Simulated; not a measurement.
# Mg: stress in a strained cell

Mg is deformed so: equal xx and yy strain of +2 %. What stress and forces result, by LAPW, PAW and all-electron datasets made for the crystal?

Method: DFT PBE, scalar-relativistic.

## (1) The structure to begin with

The structure is cubic, space group Im-3m (No. 229). The conventional cell has a = 2.953 Å, b = 2.953 Å, c = 2.953 Å, α = 90.00°, β = 90.00°, γ = 90.00°. Mg (site symmetry m-3m) has 8 Mg at 2.56 Å as nearest neighbours.

As a file:

```cif
data_structure
_symmetry_space_group_name_H-M 'P 1'
_symmetry_Int_Tables_number 1
_cell_length_a 2.5574
_cell_length_b 2.5574
_cell_length_c 2.5574
_cell_angle_alpha 109.471
_cell_angle_beta 109.471
_cell_angle_gamma 109.471
_cell_volume 12.88
loop_
_atom_site_label
_atom_site_type_symbol
_atom_site_fract_x
_atom_site_fract_y
_atom_site_fract_z
_atom_site_occupancy
Mg1 Mg 0.00000 0.00000 0.00000 1
```

## (2) The deformed structure

Space group Im-3m before, I4/mmm after.

## (3) All-electron LAPW

Contents of input.yaml:

```yaml
crystal:
  lattice:
    - [-1.50603, 1.50603, 1.4765]
    - [1.50603, -1.50603, 1.4765]
    - [1.50603, 1.50603, -1.4765]
  atoms:
    - { symbol: Mg, position: [0.0, 0.0, 0.0] }
kpoints:
  mp_grid: { grid: [16, 16, 16] }
  band_path:
    path:
      - [0.0, 0.0, 0.0]
      - [0.0, 0.0, 0.5]
      - [-0.5, 0.5, 0.5]
      - [0.0, 0.0, 0.0]
      - [0.4902921953, 0.4902921953, -0.4902921953]
      - [-0.4902921953, 0.5097078047, 0.4902921953]
      - [-0.5, 0.5, 0.5]
      - [0.0, 0.0, 0.5]
      - [0.25, 0.25, 0.25]
    npoints: 5
scf:
  occupations: { method: fermi_dirac, width: 0.05 }
hamiltonian:
  xc: pbe
  pseudopotentials: { kind: all_electron, lapw: { basis_error: 0.00025 } }
output:
  forces: true
  stress: true
  eigenvalues: true
```

Run with:

```sh
> dft run input.yaml --threads 1 --pin off --max-ram 3072MiB --backend cpu --events-out ev --progress --plain --runs-dir out
```

The log of the run, cut to the lines that bear on the results:

```text
LAPW: plane waves up to 7.767 Å⁻¹, error target 2.5e-4 eV per atom; small_component_spin mean_spin; Mg in spheres of 1.296 Å, 10 of its electrons in bands, Dirac shells []
[...]
Pseudopotentials: kind: all_electron
Pseudopotential: Mg, LAPW, valence charge 10, Koelling and Harmon's equation, gaussian nucleus
Functional definition: PBE
[...]
Crystal: 1 atoms, lattice volume = 13.396 Å³
Basis set: ecut = 229.8681727300452 eV, 87 PW (Γ), exchange–correlation at level 2
Bands: 9, of which v1, the nominal top of the filled ones, is band 5 counted from 1 (4 counted from 0)
Symmetry: 16 space group operations
Space group: I4/mmm (ITA 139), of the structure as read, at distance tolerance 2.4e-5 Å
k-points: 349 of 4096
[...]
SCF iter   1: F=—  HF=-5450.341929 eV  |F-HF|=—  |Δ(HF+E_count)|=         —  Δρ=1.41e-2  dr2=1.72e-2  ethr=1.72e-4  ⟨swp⟩=3.3  Hψ=25130  notcnv=0
[...]
SCF iter   5: F=-5450.328206 eV  HF=-5450.328206 eV  |F-HF|=4.50e-9  |Δ(HF+E_count)|=   2.32e-7  Δρ=2.99e-6  dr2=6.52e-10  ethr=4.70e-10  ⟨swp⟩=2.2  Hψ=8059  notcnv=0
[...]
NSCF: frozen V_eff on 41 k-points
SCF converged after 5 iterations
Free energy (F): -5450.328206 eV
[...]
E sigma→0 (E₀):  -5450.327061 eV
Entropy (-TS):   -0.002291 eV (-2.291 meV/atom)
Fermi energy:    10.931858 eV
[...]
--- Forces (eV/Å), atoms counted from 1 ---
  atom   1  Mg     0.00000000    -0.00000000     0.00000000
[...]
--- Stress (GPa, compression-positive) ---
       53.544314       0.000000       0.000000
        0.000000      53.544314       0.000000
        0.000000       0.000000      54.849420
  P = ⅓ Tr σ = 53.9793 GPa (539.793 kbar)
--- Band table (eV; the first three rows and the last of 349) ---
  k-point 0: bands = ["-64.6747", "-31.3060", "-31.3060", "-31.3043", "1.3214", "27.6747", "28.2439", "28.2439", "30.4140"]
[...]
```

It took 9.4 s on 1 thread of Arm Neoverse V2, shared host; peak memory 0.34 GiB.

Read from it: pressure 53.98 GPa; no gap.

## (4) PAW with frozen cores

Contents of input.yaml:

```yaml
crystal:
  lattice:
    - [-1.50603, 1.50603, 1.4765]
    - [1.50603, -1.50603, 1.4765]
    - [1.50603, 1.50603, -1.4765]
  atoms:
    - { symbol: Mg, position: [0.0, 0.0, 0.0] }
kpoints:
  mp_grid: { grid: [16, 16, 16] }
scf:
  occupations: { method: fermi_dirac, width: 0.05 }
hamiltonian:
  xc: pbe
  pseudopotentials: { kind: paw }
output:
  forces: true
  stress: true
  eigenvalues: true
  efg: { contact_densities: true }
```

Run with:

```sh
> dft run input.yaml --threads 1 --pin off --max-ram 3072MiB --backend cpu --events-out ev --progress --plain --runs-dir out
```

The log of the run, cut to the lines that bear on the results:

```text
[...]
Pseudopotentials: kind: paw
Pseudopotential: Mg, paw, valence charge 10, recommended cutoff 420 eV (normal)
[... 1 set-up line as earlier in the session ...]
[...]
Crystal: 1 atoms, lattice volume = 13.396 Å³
Basis set: ecut = 420 eV, 249 PW (Γ), exchange–correlation on 36×36×36 points (8 copies of the dense FFT grid, shifted against one another)
Bands: 9, of which v1, the nominal top of the filled ones, is band 5 counted from 1 (4 counted from 0)
[... 2 set-up lines as earlier in the session ...]
k-points: 349 of 4096
[...]
SCF iter   1: F=—  HF=-1922.740603 eV  |F-HF|=—  |Δ(HF+E_count)|=         —  Δρ=1.06e-3  dr2=1.28e-4  ethr=1.77e-3  ⟨swp⟩=5.2  Hψ=21777  notcnv=0
[...]
SCF iter   6: F=-1922.740605 eV  HF=-1922.740605 eV  |F-HF|=1.17e-9  |Δ(HF+E_count)|=   6.75e-9  Δρ=3.40e-6  dr2=4.77e-10  ethr=4.98e-11  ⟨swp⟩=1.9  Hψ=9540  notcnv=0
[...]
SCF converged after 6 iterations
Free energy (F): -1922.740605 eV
[...]
E sigma→0 (E₀):  -1922.739458 eV
Entropy (-TS):   -0.002295 eV (-2.295 meV/atom)
Fermi energy:    11.383540 eV
[...]
--- Forces (eV/Å), atoms counted from 1 ---
  atom   1  Mg     0.00000000     0.00000000     0.00000000
[...]
--- Stress (GPa, compression-positive) ---
       53.610114       0.000000       0.000000
        0.000000      53.610114       0.000000
        0.000000      -0.000000      54.915855
  P = ⅓ Tr σ = 54.0454 GPa (540.454 kbar)
--- PAW observables at the nuclei: V_zz in 10²¹ V/m², potentials from the cell's mean, atoms counted from 1 ---
  atom   1  Mg V_zz =    -0.115843   η = 0.0000   by run symmetry: allowed
            electrostatic potential = -1105.229472 V   contact ρ = 7802.415261 e/Å³
--- Band table (eV; the first three rows and the last of 349) ---
  k-point 0: bands = ["-64.1953", "-30.8194", "-30.8194", "-30.8176", "1.7724", "28.1260", "28.6953", "28.6953", "30.8658"]
[...]
```

It took 2.3 s on 1 thread of Arm Neoverse V2, shared host; peak memory 0.3 GiB.

In short: pressure 54.05 GPa; no gap; Vzz Mg -0.12 (η = 0.00) (10²¹ V/m²).

## (5) All-electron PAW on datasets made for the crystal

input.yaml: that of step 4 with these lines changed.

```diff
@@ -13,3 +13,3 @@
   xc: pbe
-  pseudopotentials: { kind: paw }
+  pseudopotentials: { kind: all_electron, datasets: crystal }
 output:
```

Run with:

```sh
> dft run input.yaml --threads 1 --pin off --max-ram 3072MiB --backend cpu --events-out ev --progress --plain --runs-dir out
```

The log of the run, cut to the lines that bear on the results:

```text
[...]
[... 1 set-up line as earlier in the session ...]
Pseudopotential: Mg, paw, valence charge 10, recommended cutoff 160 eV (normal), Koelling and Harmon's equation, gaussian nucleus
[... 1 set-up line as earlier in the session ...]
[...]
Crystal: 1 atoms, lattice volume = 13.396 Å³
Basis set: ecut = 160 eV, 55 PW (Γ), exchange–correlation on 24×24×24 points (8 copies of the dense FFT grid, shifted against one another)
Bands: 5, of which v1, the nominal top of the filled ones, is band 1 counted from 1 (0 counted from 0)
[... 2 set-up lines as earlier in the session ...]
k-points: 349 of 4096
[...]
SCF iter   1: F=—  HF=-5450.326228 eV  |F-HF|=—  |Δ(HF+E_count)|=         —  Δρ=1.96e-2  dr2=5.16e-2  ethr=2.51e-3  ⟨swp⟩=3.1  Hψ=10942  notcnv=0
[...]
Fermi energy:    10.931871 eV
[...]
  The terms above E_closure are by the made datasets' own strengths, without shells solved beside the bands.
--- Forces (eV/Å), atoms counted from 1 ---
  atom   1  Mg     0.00000000    -0.00000000     0.00000000
[...]
--- Stress (GPa, compression-positive) ---
       53.545083       0.000000       0.000000
        0.000000      53.545083       0.000000
        0.000000       0.000000      54.849788
  P = ⅓ Tr σ = 53.9800 GPa (539.800 kbar)
  It holds what live shells' own plane waves past their cutoff add
--- PAW observables at the nuclei: V_zz in 10²¹ V/m², potentials from the cell's mean, atoms counted from 1 ---
  atom   1  Mg V_zz =    -0.120510   η = 0.0000   by run symmetry: allowed
            electrostatic potential = -1105.057807 V   contact ρ = 7806.720553 e/Å³
--- Band table (eV; the first three rows and the last of 349) ---
  k-point 0: bands = ["1.3214", "27.6750", "28.2442"]
[...]
```

Run time: 3.6 s. Hardware: 1 thread of Arm Neoverse V2, shared host; peak memory 0.29 GiB.

This run gives: pressure 53.98 GPa; no gap; Vzz Mg -0.12 (η = 0.00) (10²¹ V/m²).

## (6) Stress and forces compared

Stress (GPa, compression positive):

| method | xx | yy | zz | yz | xz | xy |
| --- | --- | --- | --- | --- | --- | --- |
| LAPW | 53.54 | 53.54 | 54.85 | 0.00 | 0.00 | 0.00 |
| PAW | 53.61 | 53.61 | 54.92 | 0.00 | 0.00 | 0.00 |
| crystal datasets | 53.55 | 53.55 | 54.85 | 0.00 | 0.00 | 0.00 |

```
          method  pressure (GPa)  Vzz Mg (10²¹ V/m²)  SCF cycles, all passes
            LAPW           53.98                   –                       5
             PAW           54.05               -0.12                       6
crystal datasets           53.98               -0.12                       5
```

## (7) Results

| quantity | value |
| --- | --- |
| pressure | LAPW 53.98, PAW 54.05, crystal datasets 53.98 GPa |
| largest shear or deviatoric stress (LAPW) | 0.87 GPa |

In words: The largest part of the stress beyond the pressure is 0.87 GPa in size, in the zz component. No run of the undeformed cell stands beside it, so the pressure holds what the given cell had before the change. PAW: stress within 0.07 GPa of LAPW. Crystal datasets: stress within 0.01 GPa of LAPW.
